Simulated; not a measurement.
# C₂H₅BOSi: one molecule under many settings, part 2 of 2

Gaussian basis; the settings change from run to run.

## (6) PBE/cc-pVDZ

Set apart from the defaults: D3(BJ) with three-body dispersion.

in.yaml

```yaml
crystal:
  periodic: [false, false, false]
  atoms:
    - {symbol: B, position_ang: [-1.080906, 0.570244, -1.100606]}
    - {symbol: C, position_ang: [0.133339, 0.316724, -0.230137]}
    - {symbol: C, position_ang: [1.162208, 1.118684, -0.428134]}
    - {symbol: Si, position_ang: [0.219547, -1.029912, 1.053915]}
    - {symbol: O, position_ang: [2.055099, 1.818319, -0.602763]}
    - {symbol: H, position_ang: [-2.045664, -0.124341, -0.967566]}
    - {symbol: H, position_ang: [-1.079590, 1.450165, -1.909910]}
    - {symbol: H, position_ang: [-0.851807, -0.823789, 2.059456]}
    - {symbol: H, position_ang: [1.544111, -0.998439, 1.726696]}
    - {symbol: H, position_ang: [0.026663, -2.348758, 0.402047]}
basis:
  gaussian: {orbitals: cc-pVDZ}
hamiltonian: {xc: {name: PBE}, dispersion: d3bjatm}
output: {forces: true}
```

Launch:

```console
$ dft run in.yaml --threads 2 --pin off --events-out ev --progress --plain --max-ram 4352MiB
```

The log of the run, cut to the lines that bear on the results:

```text
Functional definition: PBE
  name "PBE"
  cite "Perdew, Burke & Ernzerhof, Phys. Rev. Lett. 77, 3865 (1996) doi:10.1103/PhysRevLett.77.3865"
  parent pbe
[...]
1177 factors; their error is unknown
[...]
mean field -12745.44823138 eV, -468.3865833283 hartree, gradient 9.2e-6 eV, S^2 0.000000; 0 other end points of the search recorded, 0 dependent functions left out
[...]
reference -12745.44826785 eV, -468.3865846685 hartree; 22, 22 occupied and 77, 77 virtual orbitals, 1177 factors
Total energy: -12745.66502635 eV, -468.3945503962 hartree
Atom 0 at    -1.080906     0.570244    -1.100606 Å, force     0.054584    -0.023694     0.049645 eV/Å
Atom 1 at     0.133339     0.316724    -0.230137 Å, force    -0.680042    -0.368532    -0.018779 eV/Å
Atom 2 at     1.162208     1.118684    -0.428134 Å, force    -0.973857    -0.781718     0.209803 eV/Å
Atom 3 at     0.219547    -1.029912     1.053915 Å, force    -0.011386    -0.116732     0.101368 eV/Å
Atom 4 at     2.055099     1.818319    -0.602763 Å, force     1.952033     1.536068    -0.389251 eV/Å
Atom 5 at    -2.045664    -0.124341    -0.967566 Å, force    -0.366081    -0.274580     0.060847 eV/Å
Atom 6 at    -1.079590     1.450165    -1.909910 Å, force     0.007596     0.335005    -0.304054 eV/Å
Atom 7 at    -0.851807    -0.823789     2.059456 Å, force    -0.293980     0.059202     0.282005 eV/Å
Atom 8 at     1.544111    -0.998439     1.726696 Å, force     0.359944     0.001621     0.189225 eV/Å
Atom 9 at     0.026663    -2.348758     0.402047 Å, force    -0.048812    -0.366639    -0.180808 eV/Å
Dipole moment:     0.121864    -0.072938     0.130999 e Å
```

Wall time 0.95 s (2 threads of INTEL XEON PLATINUM 8581C at 2.30GHz, shared host).

Largest force 2.514 eV/Å, dipole 0.93 D.

## (7) LC-wPBE/aug-cc-pVDZ

in.yaml, as its differences from that of step 6:

```diff
@@ -14,4 +14,4 @@
 basis:
-  gaussian: {orbitals: cc-pVDZ}
-hamiltonian: {xc: {name: PBE}, dispersion: d3bjatm}
+  gaussian: {orbitals: aug-cc-pVDZ}
+hamiltonian: {xc: {name: LC-wPBE}}
 output: {forces: true}
```

Launched as before.

The log of the run, cut to the lines that bear on the results:

```text
Functional definition: LC-wPBE
  name "LC-wPBE"
  cite "Vydrov & Scuseria, J. Chem. Phys. 125, 234109 (2006) doi:10.1063/1.2409292"
  cite "Heyd & Scuseria, J. Chem. Phys. 120, 7274 (2004) doi:10.1063/1.1668634"
  cite "Ernzerhof & Perdew, J. Chem. Phys. 109, 3313 (1998) doi:10.1063/1.476928"
  cite "Perdew, Burke & Ernzerhof, Phys. Rev. Lett. 77, 3865 (1996) doi:10.1103/PhysRevLett.77.3865"
  parent pbe
[...]
1469 factors; their error is unknown
833 factors; integrals over basis functions are off by at most 6.8e-6 eV
[...]
mean field -12749.94534227 eV, -468.5518491052 hartree, gradient 2.8e-5 eV, S^2 0.000000; 0 other end points of the search recorded, 0 dependent functions left out
[...]
reference -12749.94534231 eV, -468.5518491067 hartree; 22, 22 occupied and 142, 142 virtual orbitals, 1469 factors
Total energy: -12749.94534231 eV, -468.5518491067 hartree
Atom 0 at    -1.080906     0.570244    -1.100606 Å, force     0.111448     0.007646     0.050604 eV/Å
Atom 1 at     0.133339     0.316724    -0.230137 Å, force    -0.245737    -0.144885     0.003080 eV/Å
Atom 2 at     1.162208     1.118684    -0.428134 Å, force    -0.178504    -0.103194     0.004335 eV/Å
Atom 3 at     0.219547    -1.029912     1.053915 Å, force    -0.004066    -0.057622     0.050476 eV/Å
Atom 4 at     2.055099     1.818319    -0.602763 Å, force     0.457033     0.359899    -0.092710 eV/Å
Atom 5 at    -2.045664    -0.124341    -0.967566 Å, force    -0.145848    -0.087883     0.004486 eV/Å
Atom 6 at    -1.079590     1.450165    -1.909910 Å, force    -0.009057     0.122375    -0.117049 eV/Å
Atom 7 at    -0.851807    -0.823789     2.059456 Å, force    -0.094878     0.020373     0.094687 eV/Å
Atom 8 at     1.544111    -0.998439     1.726696 Å, force     0.123247     0.004436     0.061287 eV/Å
Atom 9 at     0.026663    -2.348758     0.402047 Å, force    -0.013637    -0.121143    -0.059195 eV/Å
Dipole moment:     0.028806    -0.103054     0.109851 e Å
```

Run time: 3.1 s. Hardware: 2 threads of INTEL XEON PLATINUM 8581C at 2.30GHz, shared host; peak memory 0.37 GiB.

Largest force 0.589 eV/Å, dipole 0.74 D.

## (8) rPW86-PBE/cc-pVTZ-DK

in.yaml, as its differences from that of step 7:

```diff
@@ -14,4 +14,3 @@
 basis:
-  gaussian: {orbitals: aug-cc-pVDZ}
-hamiltonian: {xc: {name: LC-wPBE}}
-output: {forces: true}
+  gaussian: {orbitals: cc-pVTZ-DK}
+hamiltonian: {xc: {name: rPW86-PBE}}
```

Same command.

The log of the run:

```text
Functional definition: rPW86-PBE
  name "rPW86-PBE"
  cite "Murray, Lee & Langreth, J. Chem. Theory Comput. 5, 2754 (2009) doi:10.1021/ct900365q"
  cite "Perdew, Burke & Ernzerhof, Phys. Rev. Lett. 77, 3865 (1996) doi:10.1103/PhysRevLett.77.3865"
  parent pbe
  exchange = rpw86_x
  correlation = pbe_c
1279 factors; their error is unknown
mean field evaluation 1: about -12786.7272 eV, gradient 6.3e1 eV
mean field evaluation 2: about -12772.1654 eV, gradient 9.2e1 eV
mean field evaluation 4: about -12795.1565 eV, gradient 1.8e1 eV
mean field evaluation 8: about -12795.7084 eV, gradient 1.1e-1 eV
mean field evaluation 16: about -12795.6635 eV, gradient 1.8e-4 eV
mean field -12795.66353254 eV, -470.2319616087 hartree, gradient 4.6e-5 eV, S^2 0.000000; 0 other end points of the search recorded, 0 dependent functions left out
reference -12795.66364920 eV, -470.2319658957 hartree; 22, 22 occupied and 202, 202 virtual orbitals, 1279 factors
Total energy: -12795.66364920 eV, -470.2319658957 hartree
Relativity: scalar
```

Wall time 3.8 s (2 threads of INTEL XEON PLATINUM 8581C at 2.30GHz, shared host); peak memory 0.32 GiB.

## (9) BLYP/STO-3G

This run has a point charge of -1.00 e beside it.

in.yaml, as its differences from that of step 8:

```diff
@@ -14,3 +14,4 @@
 basis:
-  gaussian: {orbitals: cc-pVTZ-DK}
-hamiltonian: {xc: {name: rPW86-PBE}}
+  gaussian: {orbitals: STO-3G, point_charges: [{charge: -1.00, position_ang: [6.783, 0.439, -0.752]}]}
+hamiltonian: {xc: {name: BLYP}}
+output: {forces: true}
```

The command is unchanged.

The log of the run, cut to the lines that bear on the results:

```text
Functional definition: BLYP
  name "BLYP"
  cite "Becke, Phys. Rev. A 38, 3098 (1988) doi:10.1103/PhysRevA.38.3098"
  cite "Lee, Yang & Parr, Phys. Rev. B 37, 785 (1988) doi:10.1103/PhysRevB.37.785"
[...]
440 factors; integrals over basis functions are off by at most 8.4e-5 eV
[...]
mean field -12598.30373804 eV, -462.9791229361 hartree, gradient 2.9e-5 eV, S^2 0.000000; 0 other end points of the search recorded, 0 dependent functions left out
[...]
reference -12598.30397078 eV, -462.9791314889 hartree; 22, 22 occupied and 12, 12 virtual orbitals, 440 factors
Total energy: -12598.30397078 eV, -462.9791314889 hartree
Atom 0 at    -1.080906     0.570244    -1.100606 Å, force    -0.083051    -0.057629    -0.023062 eV/Å
Atom 1 at     0.133339     0.316724    -0.230137 Å, force    -2.572089    -1.258067    -0.100327 eV/Å
Atom 2 at     1.162208     1.118684    -0.428134 Å, force    -4.992757    -4.173757     1.108098 eV/Å
Atom 3 at     0.219547    -1.029912     1.053915 Å, force     0.272805    -0.698714     0.645885 eV/Å
Atom 4 at     2.055099     1.818319    -0.602763 Å, force     7.333490     5.853744    -1.483557 eV/Å
Atom 5 at    -2.045664    -0.124341    -0.967566 Å, force     0.332088     0.324734    -0.113828 eV/Å
Atom 6 at    -1.079590     1.450165    -1.909910 Å, force    -0.080794    -0.363918     0.310552 eV/Å
Atom 7 at    -0.851807    -0.823789     2.059456 Å, force     0.441595    -0.115776    -0.414436 eV/Å
Atom 8 at     1.544111    -0.998439     1.726696 Å, force    -0.664781    -0.055098    -0.262389 eV/Å
Atom 9 at     0.026663    -2.348758     0.402047 Å, force     0.046197     0.552186     0.321353 eV/Å
Dipole moment:     0.410192    -0.035179     0.222621 e Å
```

It took 0.6 s on 2 threads of INTEL XEON PLATINUM 8581C at 2.30GHz, shared host.

Largest force 9.500 eV/Å, dipole 2.25 D.

## (10) B2PLYP/def2-TZVPP

Options: multiplicity 3.

in.yaml, as its differences from that of step 9:

```diff
@@ -14,4 +14,5 @@
 basis:
-  gaussian: {orbitals: STO-3G, point_charges: [{charge: -1.00, position_ang: [6.783, 0.439, -0.752]}]}
-hamiltonian: {xc: {name: BLYP}}
+  gaussian: {orbitals: def2-TZVPP}
+magnetization: {spin_polarized: true, initial_magnetization: 2}
+hamiltonian: {xc: {name: B2PLYP}}
 output: {forces: true}
```

Launched as before.

The log of the run, cut to the lines that bear on the results:

```text
Functional definition: B2PLYP
  name "B2PLYP"
  cite "Grimme, J. Chem. Phys. 124, 034108 (2006) doi:10.1063/1.2148954"
  cite "Becke, Phys. Rev. A 38, 3098 (1988) doi:10.1103/PhysRevA.38.3098"
  cite "Lee, Yang & Parr, Phys. Rev. B 37, 785 (1988) doi:10.1103/PhysRevB.37.785"
[...]
1407 factors; integrals over basis functions are off by at most 1.2e-3 eV
[...]
mean field -12739.52670746 eV, -468.1689713377 hartree, gradient 7.3e-6 eV, S^2 2.011764; 2 other end points of the search recorded, 0 dependent functions left out
9 core orbitals not correlated: weight in the atoms' cores, before any rotation towards them, 1.000 or more for the frozen orbitals, at most 0.000 for the correlated occupied ones
reference -12739.52689007 eV, -468.1689780487 hartree; 14, 12 occupied and 213, 215 virtual orbitals, 1407 factors
second order -24.47297927 eV of doubles, -0.00000000 eV of singles
[...]
Atom 0 at    -1.080906     0.570244    -1.100606 Å, force    -2.497679    -0.063075    -1.251753 eV/Å
Atom 1 at     0.133339     0.316724    -0.230137 Å, force    -0.491346    -0.960172     0.627657 eV/Å
Atom 2 at     1.162208     1.118684    -0.428134 Å, force     0.814616    -0.274235     0.674850 eV/Å
Atom 3 at     0.219547    -1.029912     1.053915 Å, force     0.063047    -0.672707     0.654073 eV/Å
Atom 4 at     2.055099     1.818319    -0.602763 Å, force     1.816679     1.596598    -0.513279 eV/Å
Atom 5 at    -2.045664    -0.124341    -0.967566 Å, force     0.193731    -0.005581     0.106113 eV/Å
Atom 6 at    -1.079590     1.450165    -1.909910 Å, force     0.142843    -0.057534     0.127423 eV/Å
Atom 7 at    -0.851807    -0.823789     2.059456 Å, force     0.094947     0.132350    -0.223479 eV/Å
Atom 8 at     1.544111    -0.998439     1.726696 Å, force    -0.156116     0.040444    -0.119934 eV/Å
Atom 9 at     0.026663    -2.348758     0.402047 Å, force     0.019279     0.263912    -0.081670 eV/Å
Dipole moment:     0.502451    -0.272397     0.514120 e Å
```

Run time: 32 s. Hardware: 2 threads of INTEL XEON PLATINUM 8581C at 2.30GHz, shared host; peak memory 1.2 GiB.

Largest force 2.795 eV/Å, dipole 3.69 D, ⟨S²⟩ 2.012.

## (11) All runs side by side

| level | charge | multiplicity | geometry | functions | energy (eV) | time |
| --- | --- | --- | --- | --- | --- | --- |
| HSE06/6-31G* | 0 | 1 | shaken | 89 | -12745.492 | 1.6 s |
| wB97/aug-pcseg-2 | 0 | 1 | shaken | 349 | -12755.967 | 16 s |
| r2SCAN/cc-pVTZ | 0 | 1 | shaken | 224 | -12754.188 | 3.5 s |
| wPBEh/def2-SVPD | 0 | 1 | shaken, point charge | 147 | -12756.196 | 4.1 s |
| PBE/cc-pVDZ | 0 | 1 | relaxed | 99 | -12745.665 | 0.95 s |
| LC-wPBE/aug-cc-pVDZ | 0 | 1 | relaxed | 164 | -12749.945 | 3.1 s |
| rPW86-PBE/cc-pVTZ-DK | 0 | 1 | relaxed | 224 | -12795.664 | 3.8 s |
| BLYP/STO-3G | 0 | 1 | relaxed, point charge | 34 | -12598.304 | 0.6 s |
| B2PLYP/def2-TZVPP | 0 | 3 | relaxed | 236 | -12746.135 | 32 s |

## (12) What came out

What follows sums up all 2 parts.

| quantity | value |
| --- | --- |
| runs | 9 |
| quickest | BLYP/STO-3G, 0.6 s |
| slowest | B2PLYP/def2-TZVPP, 32 s |
| spread of total energies, same state and geometry | 50.0 eV |
| dipole, same state and geometry | 0.74 to 0.93 D |

What this shows: Run time spans a factor of 53, from BLYP/STO-3G to B2PLYP/def2-TZVPP. The jobs differ in tasks and options as well as level. Some of these runs are scalar-relativistic and others not, which shifts the totals of all-electron atoms past neon by eV; core potentials, where a basis has them, take the core out of the total altogether. At the PBE0-D4/def2-TZVP geometry and in the same state, runs without warnings or point charges leave forces up to 2.51 eV/Å (PBE/cc-pVDZ), against 8.4 eV/Å where the atoms were moved.

Hardware for the timed runs behind this: 2 threads of Intel Xeon Platinum 8581C. The machines were shared, and the program was a development build.
